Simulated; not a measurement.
# AlCu: how settings move the results

Aim, for AlCu: test the functional.

Program: an electronic-structure code. Level of theory: DFT PBE, scalar-relativistic, plane waves, PAW for the base; runs at other levels say so in their headings and inputs. These are calculated values, not measurements.

1 further run of the same task is left out (set aside as unsound or not needed).

## (1) The structure to begin with

Symmetry: C2/m, No. 12, monoclinic system. The conventional cell has a = 12.065 Å, b = 4.105 Å, c = 6.913 Å, α = 90.00°, β = 124.95°, γ = 90.00°. Around Al (site symmetry 2/m) lie 6 Cu at 2.42 to 2.58 Å. Al (site symmetry m) has 6 Cu at 2.41 to 2.68 Å as nearest neighbours. Al (site symmetry m) has 7 Cu at 2.47 to 2.73 Å and 1 Al at 2.75 Å as nearest neighbours. Around Cu (site symmetry 2/m) lie 6 Al at 2.47 to 2.59 Å and 4 Cu at 2.53 to 2.57 Å. Cu (site symmetry m) is surrounded by 6 Al at 2.41 to 2.68 Å and 4 Cu at 2.53 to 2.65 Å. Cu (site symmetry m) is surrounded by 7 Al at 2.54 to 2.73 Å and 4 Cu at 2.57 to 2.65 Å.

Coordinates:

```cif
data_structure
_symmetry_space_group_name_H-M 'C2/m'
_symmetry_Int_Tables_number 12
_cell_length_a 12.0653
_cell_length_b 4.1050
_cell_length_c 6.9130
_cell_angle_alpha 90.000
_cell_angle_beta 124.953
_cell_angle_gamma 90.000
_cell_volume 280.63
loop_
_atom_site_label
_atom_site_type_symbol
_atom_site_symmetry_multiplicity
_atom_site_Wyckoff_symbol
_atom_site_fract_x
_atom_site_fract_y
_atom_site_fract_z
_atom_site_occupancy
Al1 Al 2 d 0.00000 0.50000 0.50000 1
Al2 Al 4 i 0.15500 0.00000 0.85300 1
Al3 Al 4 i 0.38200 0.00000 0.77700 1
Cu1 Cu 2 a 0.00000 0.00000 0.00000 1
Cu2 Cu 4 i 0.75600 0.50000 0.27200 1
Cu3 Cu 4 i 0.10900 0.00000 0.44600 1
```

The structure comes from the Crystallography Open Database; it is used as listed.

## (2) The base input

File input.yaml:

```yaml
crystal:
  lattice:
    - [6.0326693261, -2.0525, 0.0]
    - [6.0326693261, 2.0525, 0.0]
    - [-3.9605040429, 0.0, 5.6660371475]
  atoms:
    - { symbol: Al, position: [0.5, 0.5, 0.5] }
    - { symbol: Al, position: [0.155, 0.155, 0.853] }
    - { symbol: Al, position: [0.845, 0.845, 0.147] }
    - { symbol: Al, position: [0.382, 0.382, 0.777] }
    - { symbol: Al, position: [0.618, 0.618, 0.223] }
    - { symbol: Cu, position: [0.0, 0.0, 0.0] }
    - { symbol: Cu, position: [0.256, 0.256, 0.272] }
    - { symbol: Cu, position: [0.744, 0.744, 0.728] }
    - { symbol: Cu, position: [0.109, 0.109, 0.446] }
    - { symbol: Cu, position: [0.891, 0.891, 0.554] }
basis:
  ecutwfc: 420
kpoints:
  mp_grid: { grid: [10, 10, 10] }
hamiltonian:
  xc: pbe
scf:
  occupations: { method: gaussian, width: 0.1 }
output:
  forces: true
  stress: true
  eigenvalues: true
  populations: true
```

Its results, from an earlier run: -3581.5522 eV/atom at zero smearing, pressure 0.67 GPa, largest force 0.591 eV/Å, no gap on the mesh, in 8 SCF cycles and 63 s.

## (3) Functional: LDA

Changes to input.yaml since step 2:

```diff
@@ -21,3 +21,3 @@
 hamiltonian:
-  xc: pbe
+  xc: lda
 scf:
@@ -28,2 +28 @@
   eigenvalues: true
-  populations: true
```

Started as:

```bash
$ dft run input.yaml --threads 2 --pin off --max-ram 5120MiB --backend cpu --events-out ev --progress --plain --runs-dir out
```

The log of the run:

```text
Warning: RAYON_NUM_THREADS=2 ignored (pool sized by the plan → 2); use --threads N
Engine: dft, x86_64-unknown-linux-gnu
Pseudopotentials: kind: paw
Pseudopotential: Al, paw, valence charge 3, recommended cutoff 420 eV (normal), Al.paw
Pseudopotential: Cu, paw, valence charge 19, recommended cutoff 420 eV (normal), Cu.paw
Functional definition: SPW92
  exchange = slater_x
  correlation = pw_c
Crystal: 10 atoms, lattice volume = 140.314 Å³
Basis set: ecut = 420 eV, 2765 PW (Γ)
Bands: 66, of which v1, the nominal top of the filled ones, is band 55 counted from 1 (54 counted from 0)
Symmetry: 4 space group operations
Space group: C2/m (ITA 12), of the structure as read, at distance tolerance 5.2e-5 Å
k-points: 282 of 1000
Non-local potential: Al, projectors of the file, l = 0: 2, l = 1: 2, l = 2: 1
Non-local potential: Cu, projectors of the file, l = 0: 3, l = 1: 2, l = 2: 3, l = 3: 1
PAW form: soft (Blöchl's): semilocal exchange-correlation on the pseudo side does not see the compensation charge
PAW frozen core: Al, regenerated for the run's functional, and the local potential with it (the file was generated under x = pbe(κ = 0.804, μ = 0.2195149727645171), c = pbe(β = 0.06672455060314922))
PAW frozen core: Cu, regenerated for the run's functional, and the local potential with it (the file was generated under x = pbe(κ = 0.804, μ = 0.2195149727645171), c = pbe(β = 0.06672455060314922))
PAW one-centre angular grid: Al, 110 points (default); XC on 64 Gauss nodes
PAW one-centre angular grid: Cu, 590 points (default); XC on 64 Gauss nodes
Initial density: superposition of atomic densities (neutral atoms: chi_scale 0, normalization atom), corrected by the library's trained network
Initial wavefunctions: pseudopotential atomic-orbital guess
Functional: x = slater, c = lda
SCF iter   1: F=—  HF=-35345.228129 eV  |F-HF|=—  |Δ(HF+E_count)|=         —  Δρ=9.81e-3  dr2=5.35e-2  ethr=1.77e-3  ⟨swp⟩=6.9  Hψ=74969  notcnv=0  defer=212
preconditioner: auto → Kerker (q_TF=auto, 2.620 Å⁻¹)  [metal: Δε(μ)=0.013 eV  Ē_g=7.418 eV  σ=0.100 eV  W_gap=0.07  n_scr=46 (ndim 8)  ℏωp=26.2 eV  f_vac=0.000  D(μ)=1.80/eV (n_scr^D=6)]
SCF iter   2: F=—  HF=-35345.211022 eV  |F-HF|=—  |Δ(HF+E_count)|=   1.71e-2  Δρ=2.60e-3  dr2=1.27e-2  ethr=4.86e-5  ⟨swp⟩=2.4  Hψ=34540  notcnv=0  defer=903
SCF iter   3: F=—  HF=-35345.209194 eV  |F-HF|=—  |Δ(HF+E_count)|=   1.83e-3  Δρ=1.85e-3  dr2=4.73e-3  ethr=1.16e-5  ⟨swp⟩=1.5  Hψ=20759  notcnv=0  defer=903
SCF iter   4: F=—  HF=-35345.208000 eV  |F-HF|=—  |Δ(HF+E_count)|=   1.19e-3  Δρ=2.43e-4  dr2=1.12e-4  ethr=4.30e-6  ⟨swp⟩=2.1  Hψ=27042  notcnv=0  defer=903
SCF iter   5: F=—  HF=-35345.207971 eV  |F-HF|=—  |Δ(HF+E_count)|=   2.90e-5  Δρ=7.49e-5  dr2=1.05e-5  ethr=1.02e-7  ⟨swp⟩=2.2  Hψ=26431  notcnv=0  defer=903
SCF iter   6: F=—  HF=-35345.207943 eV  |F-HF|=—  |Δ(HF+E_count)|=   2.80e-5  Δρ=7.77e-5  dr2=5.77e-6  ethr=9.51e-9  ⟨swp⟩=2.0  Hψ=26628  notcnv=0  defer=903
SCF iter   7: F=—  HF=-35345.207942 eV  |F-HF|=—  |Δ(HF+E_count)|=   9.20e-7  Δρ=2.76e-5  dr2=9.77e-7  ethr=5.24e-9  ⟨swp⟩=2.0  Hψ=26108  notcnv=0  defer=903
SCF iter   8: F=—  HF=-35345.207942 eV  |F-HF|=—  |Δ(HF+E_count)|=   2.61e-7  Δρ=7.77e-6  dr2=1.18e-7  ethr=8.88e-10  ⟨swp⟩=2.0  Hψ=25887  notcnv=0  defer=903
SCF iter   9: F=-35345.207942 eV  HF=-35345.207942 eV  |F-HF|=1.87e-8  |Δ(HF+E_count)|=   1.68e-8  Δρ=3.87e-6  dr2=2.34e-8  ethr=9.09e-11  ⟨swp⟩=8.5  Hψ=67409  notcnv=0
SCF 1 converged in 9 iterations: F = -35345.207942 eV  dr2 = 2.34e-8
SCF converged after 9 iterations
Free energy (F): -35345.207942 eV
Harris-Foulkes:  -35345.207942 eV  (|F-HF|=1.87e-8)
Internal energy: -35345.198951 eV  (E = F + TS)
E sigma→0 (E₀):  -35345.203447 eV
Entropy (-TS):   -0.008990 eV (-0.899 meV/atom)
Fermi energy:    11.709761 eV
--- Per-component energies (eV) ---
  E_band       = -2257.418624
  E_kinetic    = 1619.081914
  E_local      = -28317.508597  (includes V_loc(G=0)·N_el)
  E_nonlocal   = 2007.234195
  E_hartree    = 12709.641684
  E_xc         = -646.752174
  E_vxc        = -730.401171  (∫ρ·V_xc dr)
  E_paw        = -10168.555892  (= ΣΔE_a)
  E_vpaw       = -2255.093022  (= ΣTr[D̂ρ^β])
  E_aug_tail   = 0.001059  (compensation charges beyond the density's cutoff)
  E_ewald      = -12550.868025
  E_core_change = 2.526883  (= ΣΔE_core)
  E_smearing   = -0.008990  (= −TS)
  E_closure    = -0.000000  (closes the sum)
  Σ components = -35345.207942   (vs F -35345.207942, Δ=0.00e0)
--- Forces (eV/Å), atoms counted from 1 ---
  atom   1  Al    -0.00000000     0.00000000     0.00000000
  atom   2  Al     0.08437486     0.00000000    -0.27993489
  atom   3  Al    -0.08437486    -0.00000000     0.27993489
  atom   4  Al    -0.08629836     0.00000000    -0.65530557
  atom   5  Al     0.08629836    -0.00000000     0.65530557
  atom   6  Cu     0.00000000     0.00000000     0.00000000
  atom   7  Cu     0.06170366    -0.00000000     0.25551311
  atom   8  Cu    -0.06170366     0.00000000    -0.25551311
  atom   9  Cu     0.10322229     0.00000000     0.05292134
  atom  10  Cu    -0.10322229    -0.00000000    -0.05292134
  max |Σ_I F_I| component: 6.94e-18 eV/Å
--- Stress (GPa, compression-positive) ---
       -7.433249       0.000000       0.423527
        0.000000      -7.765597       0.000000
        0.423527       0.000000      -6.877249
  P = ⅓ Tr σ = -7.3587 GPa (-73.587 kbar)
--- Band table (eV; the first three rows and the last of 282) ---
  k-point 0: bands = ["-101.2421", "-101.2194", "-101.2193", "-101.0723", "-101.0723", "-59.1219", "-59.0652", "-59.0538", "-59.0173", "-59.0169", "-59.0114", "-59.0012", "-59.0007", "-58.9936", "-58.8983", "-58.8980", "-58.8812", "-58.8778", "-58.8599", "-58.8583", "0.9125", "4.8767", "4.9777", "5.3160", "5.3734", "6.1006", "6.2419", "6.6809", "6.8037", "6.8905", "6.9895", "7.1608", "7.1992", "7.2083", "7.2628", "7.4623", "7.5171", "7.6237", "7.6568", "7.6985", "7.7733", "7.8647", "8.0103", "8.0658", "8.1449", "8.2023", "8.3503", "8.4309", "8.8002", "8.9461", "9.0624", "9.4247", "11.2587", "11.5027", "12.4249", "12.8405", "12.8980", "13.7052", "13.7913", "13.8046", "14.6926", "15.2564", "17.6937", "17.7398", "17.8429", "18.1192"]
  k-point 1: bands = ["-101.2421", "-101.2194", "-101.2193", "-101.0723", "-101.0723", "-59.1219", "-59.0653", "-59.0538", "-59.0173", "-59.0169", "-59.0113", "-59.0012", "-59.0007", "-58.9936", "-58.8983", "-58.8980", "-58.8812", "-58.8779", "-58.8599", "-58.8583", "0.9592", "4.4016", "4.8905", "5.4808", "5.6072", "6.0662", "6.3709", "6.6918", "6.7787", "6.9005", "7.0410", "7.1579", "7.2090", "7.2101", "7.2659", "7.4350", "7.4582", "7.5826", "7.6560", "7.7827", "7.8105", "7.8772", "8.0274", "8.0902", "8.1554", "8.2114", "8.3399", "8.4192", "8.7791", "8.9754", "9.0624", "9.6163", "11.0509", "11.7609", "12.2578", "12.5626", "12.9329", "13.3342", "13.8765", "14.0524", "15.0209", "15.6357", "16.8153", "17.3424", "17.6046", "17.8465"]
  k-point 2: bands = ["-101.2421", "-101.2194", "-101.2192", "-101.0724", "-101.0723", "-59.1219", "-59.0654", "-59.0537", "-59.0173", "-59.0169", "-59.0111", "-59.0012", "-59.0006", "-58.9938", "-58.8983", "-58.8980", "-58.8811", "-58.8780", "-58.8599", "-58.8583", "1.0985", "3.7588", "4.7263", "5.5072", "5.7840", "6.2965", "6.5040", "6.7242", "6.7497", "6.9738", "7.1129", "7.1486", "7.2005", "7.2102", "7.3283", "7.3364", "7.3999", "7.4982", "7.7265", "7.8430", "7.8632", "7.8981", "8.0686", "8.1659", "8.1848", "8.2497", "8.3144", "8.3854", "8.7067", "8.9244", "9.4258", "10.0213", "10.8314", "11.7764", "11.9107", "12.3271", "12.7509", "13.3567", "13.8130", "14.6221", "15.3642", "15.7231", "16.3424", "16.5011", "16.8743", "17.2642"]
  k-point 281: bands = ["-101.2421", "-101.2194", "-101.2193", "-101.0724", "-101.0722", "-59.1219", "-59.0652", "-59.0538", "-59.0173", "-59.0169", "-59.0114", "-59.0012", "-59.0007", "-58.9936", "-58.8982", "-58.8982", "-58.8808", "-58.8784", "-58.8599", "-58.8582", "2.0202", "2.1065", "4.6354", "5.0320", "6.3825", "6.6083", "6.6128", "6.7623", "6.8704", "6.9273", "6.9878", "7.2369", "7.2371", "7.2937", "7.3203", "7.4784", "7.5363", "7.6458", "7.6605", "7.6828", "7.7959", "7.9831", "7.9951", "8.0661", "8.0797", "8.1270", "8.4376", "8.4460", "8.6754", "9.5783", "10.1140", "10.6593", "11.2958", "11.4949", "11.7718", "12.3996", "12.5947", "13.0741", "13.1857", "13.3116", "15.0504", "15.1408", "15.8203", "16.3509", "17.1317", "17.6309"]
```

Run time: 49 s. Hardware: 2 threads of AMD EPYC 7R13 (Zen 3), shared host; peak memory 1.7 GiB.

Result: -3534.5203 eV/atom at zero smearing, pressure -7.36 GPa, largest force 0.661 eV/Å and no gap on the mesh.

## (4) Functional set to PBEsol

Changes to input.yaml since step 3:

```diff
@@ -21,3 +21,3 @@
 hamiltonian:
-  xc: lda
+  xc: pbesol
 scf:
```

Started as:

```bash
$ dft run input.yaml --threads 2 --pin off --max-ram 5120MiB --backend cpu --events-out ev --progress --plain --runs-dir out
```

The log of the run:

```text
Warning: RAYON_NUM_THREADS=2 ignored (pool sized by the plan → 2); use --threads N
[... 4 set-up lines as earlier in the session ...]
Functional definition: PBEsol
  exchange = pbesol_x
  correlation = pbesol_c
Crystal: 10 atoms, lattice volume = 140.314 Å³
Basis set: ecut = 420 eV, 2765 PW (Γ), exchange–correlation on 90×90×96 points (8 copies of the dense FFT grid, shifted against one another)
Bands: 66, of which v1, the nominal top of the filled ones, is band 55 counted from 1 (54 counted from 0)
[... 2 set-up lines as earlier in the session ...]
k-points: 282 of 1000
[... 9 set-up lines as earlier in the session ...]
Functional: x = pbesol(κ = 0.804, μ = 0.12345679012345678), c = pbesol(β = 0.046)
SCF iter   1: F=—  HF=-35568.825292 eV  |F-HF|=—  |Δ(HF+E_count)|=         —  Δρ=1.00e-2  dr2=7.29e-2  ethr=1.77e-3  ⟨swp⟩=6.9  Hψ=74911  notcnv=0  defer=214
preconditioner: auto → Kerker (q_TF=auto, 2.620 Å⁻¹)  [metal: Δε(μ)=0.011 eV  Ē_g=7.376 eV  σ=0.100 eV  W_gap=0.06  n_scr=46 (ndim 8)  ℏωp=26.2 eV  f_vac=0.000  D(μ)=1.79/eV (n_scr^D=6)]
SCF iter   2: F=—  HF=-35568.808791 eV  |F-HF|=—  |Δ(HF+E_count)|=   1.65e-2  Δρ=1.27e-3  dr2=2.29e-3  ethr=6.62e-5  ⟨swp⟩=2.0  Hψ=31823  notcnv=0  defer=946
SCF iter   3: F=—  HF=-35568.807973 eV  |F-HF|=—  |Δ(HF+E_count)|=   8.18e-4  Δρ=1.21e-3  dr2=1.61e-3  ethr=2.08e-6  ⟨swp⟩=2.0  Hψ=25634  notcnv=0  defer=946
SCF iter   4: F=—  HF=-35568.807610 eV  |F-HF|=—  |Δ(HF+E_count)|=   3.63e-4  Δρ=3.34e-4  dr2=2.07e-4  ethr=1.47e-6  ⟨swp⟩=1.7  Hψ=24029  notcnv=0  defer=946
SCF iter   5: F=—  HF=-35568.807564 eV  |F-HF|=—  |Δ(HF+E_count)|=   4.62e-5  Δρ=1.13e-4  dr2=2.18e-5  ethr=1.88e-7  ⟨swp⟩=2.2  Hψ=26150  notcnv=0  defer=946
SCF iter   6: F=—  HF=-35568.807526 eV  |F-HF|=—  |Δ(HF+E_count)|=   3.80e-5  Δρ=7.35e-5  dr2=6.13e-6  ethr=1.99e-8  ⟨swp⟩=2.0  Hψ=26948  notcnv=0  defer=946
SCF iter   7: F=—  HF=-35568.807526 eV  |F-HF|=—  |Δ(HF+E_count)|=   7.63e-7  Δρ=2.87e-5  dr2=1.39e-6  ethr=5.58e-9  ⟨swp⟩=2.0  Hψ=25608  notcnv=0  defer=946
SCF iter   8: F=—  HF=-35568.807525 eV  |F-HF|=—  |Δ(HF+E_count)|=   2.29e-7  Δρ=6.27e-6  dr2=1.36e-7  ethr=1.26e-9  ⟨swp⟩=2.5  Hψ=27102  notcnv=0  defer=946
SCF iter   9: F=-35568.807525 eV  HF=-35568.807525 eV  |F-HF|=1.35e-8  |Δ(HF+E_count)|=   3.26e-8  Δρ=2.55e-6  dr2=1.06e-8  ethr=9.09e-11  ⟨swp⟩=9.0  Hψ=72885  notcnv=0
SCF 1 converged in 9 iterations: F = -35568.807525 eV  dr2 = 1.06e-8
SCF converged after 9 iterations
Free energy (F): -35568.807525 eV
Harris-Foulkes:  -35568.807525 eV  (|F-HF|=1.35e-8)
Internal energy: -35568.798609 eV  (E = F + TS)
E sigma→0 (E₀):  -35568.803067 eV
Entropy (-TS):   -0.008916 eV (-0.892 meV/atom)
Fermi energy:    11.888936 eV
--- Per-component energies (eV) ---
  E_band       = -2246.249823
  E_kinetic    = 1616.893055
  E_local      = -28292.933771  (includes V_loc(G=0)·N_el)
  E_nonlocal   = 1990.912867
  E_hartree    = 12703.388145
  E_xc         = -646.335580
  E_vxc        = -728.413708  (∫ρ·V_xc dr)
  E_paw        = -10390.983297  (= ΣΔE_a)
  E_vpaw       = -2239.497396  (= ΣTr[D̂ρ^β])
  E_aug_tail   = 0.001290  (compensation charges beyond the density's cutoff)
  E_ewald      = -12550.868025
  E_core_change = 1.126706  (= ΣΔE_core)
  E_smearing   = -0.008916  (= −TS)
  E_closure    = -0.000000  (closes the sum)
  Σ components = -35568.807525   (vs F -35568.807525, Δ=0.00e0)
--- Forces (eV/Å), atoms counted from 1 ---
  atom   1  Al     0.00000000     0.00000000     0.00000000
  atom   2  Al     0.09978636     0.00000000    -0.26998088
  atom   3  Al    -0.09978636    -0.00000000     0.26998088
  atom   4  Al    -0.07635753     0.00000000    -0.63790822
  atom   5  Al     0.07635753    -0.00000000     0.63790822
  atom   6  Cu     0.00000000     0.00000000     0.00000000
  atom   7  Cu     0.05546477    -0.00000000     0.30744979
  atom   8  Cu    -0.05546477     0.00000000    -0.30744979
  atom   9  Cu     0.11142872     0.00000000     0.06601327
  atom  10  Cu    -0.11142872     0.00000000    -0.06601327
  max |Σ_I F_I| component: 0.00e0 eV/Å
--- Stress (GPa, compression-positive) ---
       -3.914433       0.000000       0.731798
        0.000000      -3.841535       0.000000
        0.731798       0.000000      -2.934405
  P = ⅓ Tr σ = -3.5635 GPa (-35.635 kbar)
--- Band table (eV; the first three rows and the last of 282) ---
  k-point 0: bands = ["-101.5531", "-101.5313", "-101.5312", "-101.3850", "-101.3850", "-59.1383", "-59.0833", "-59.0723", "-59.0356", "-59.0353", "-59.0297", "-59.0198", "-59.0194", "-59.0118", "-58.9176", "-58.9173", "-58.9013", "-58.8979", "-58.8795", "-58.8779", "1.0741", "5.0572", "5.1569", "5.4903", "5.5535", "6.2891", "6.4216", "6.9057", "7.0298", "7.1170", "7.2101", "7.3814", "7.4291", "7.4350", "7.4864", "7.6842", "7.7426", "7.8559", "7.8829", "7.9322", "8.0058", "8.0914", "8.2395", "8.2953", "8.3791", "8.4337", "8.5869", "8.6651", "9.0244", "9.1681", "9.2699", "9.6378", "11.4249", "11.6731", "12.5984", "13.0349", "13.1097", "13.8883", "13.9580", "13.9883", "14.9186", "15.5029", "17.9158", "17.9520", "18.0449", "18.3413"]
  k-point 1: bands = ["-101.5531", "-101.5313", "-101.5312", "-101.3850", "-101.3849", "-59.1383", "-59.0833", "-59.0723", "-59.0356", "-59.0353", "-59.0296", "-59.0198", "-59.0194", "-59.0118", "-58.9176", "-58.9173", "-58.9012", "-58.8980", "-58.8795", "-58.8779", "1.1208", "4.5740", "5.0699", "5.6591", "5.7942", "6.2453", "6.5665", "6.9167", "7.0039", "7.1251", "7.2627", "7.3788", "7.4355", "7.4397", "7.4886", "7.6571", "7.6841", "7.8117", "7.8880", "8.0134", "8.0433", "8.1036", "8.2556", "8.3193", "8.3897", "8.4427", "8.5764", "8.6532", "9.0028", "9.1925", "9.2765", "9.8217", "11.2181", "11.9291", "12.4309", "12.7630", "13.1240", "13.5347", "14.0782", "14.2207", "15.2392", "15.8669", "17.0242", "17.5312", "17.8140", "18.0553"]
  k-point 2: bands = ["-101.5531", "-101.5313", "-101.5312", "-101.3850", "-101.3849", "-59.1383", "-59.0835", "-59.0722", "-59.0356", "-59.0353", "-59.0294", "-59.0198", "-59.0193", "-59.0120", "-58.9176", "-58.9173", "-58.9011", "-58.8981", "-58.8795", "-58.8779", "1.2602", "3.9266", "4.9066", "5.6821", "5.9682", "6.4959", "6.7131", "6.9492", "6.9728", "7.1948", "7.3341", "7.3703", "7.4271", "7.4359", "7.5519", "7.5618", "7.6228", "7.7279", "7.9586", "8.0761", "8.0870", "8.1283", "8.2979", "8.3975", "8.4173", "8.4806", "8.5503", "8.6191", "8.9318", "9.1436", "9.6283", "10.2171", "10.9978", "11.9447", "12.1043", "12.4988", "12.9502", "13.5614", "14.0218", "14.7932", "15.5537", "15.9485", "16.5520", "16.6805", "17.1052", "17.4834"]
  k-point 281: bands = ["-101.5531", "-101.5313", "-101.5312", "-101.3850", "-101.3849", "-59.1383", "-59.0833", "-59.0722", "-59.0356", "-59.0353", "-59.0297", "-59.0198", "-59.0194", "-59.0118", "-58.9175", "-58.9175", "-58.9008", "-58.8984", "-58.8795", "-58.8778", "2.1813", "2.2723", "4.8125", "5.2014", "6.5889", "6.8237", "6.8317", "6.9913", "7.0898", "7.1458", "7.2128", "7.4568", "7.4661", "7.5136", "7.5503", "7.7002", "7.7628", "7.8671", "7.8883", "7.9122", "8.0261", "8.2120", "8.2245", "8.2991", "8.3138", "8.3626", "8.6684", "8.6799", "8.9075", "9.7724", "10.3132", "10.8228", "11.4698", "11.6699", "11.9522", "12.6310", "12.7896", "13.2270", "13.4047", "13.4877", "15.2147", "15.3584", "16.0700", "16.5383", "17.3394", "17.8453"]
```

It took 51 s on 2 threads of AMD EPYC 7R13 (Zen 3), shared host; peak memory 1.8 GiB.

Result: -3556.8803 eV/atom at zero smearing, pressure -3.56 GPa, largest force 0.642 eV/Å and no gap on the mesh.

(Continued in part 2 of 2.)
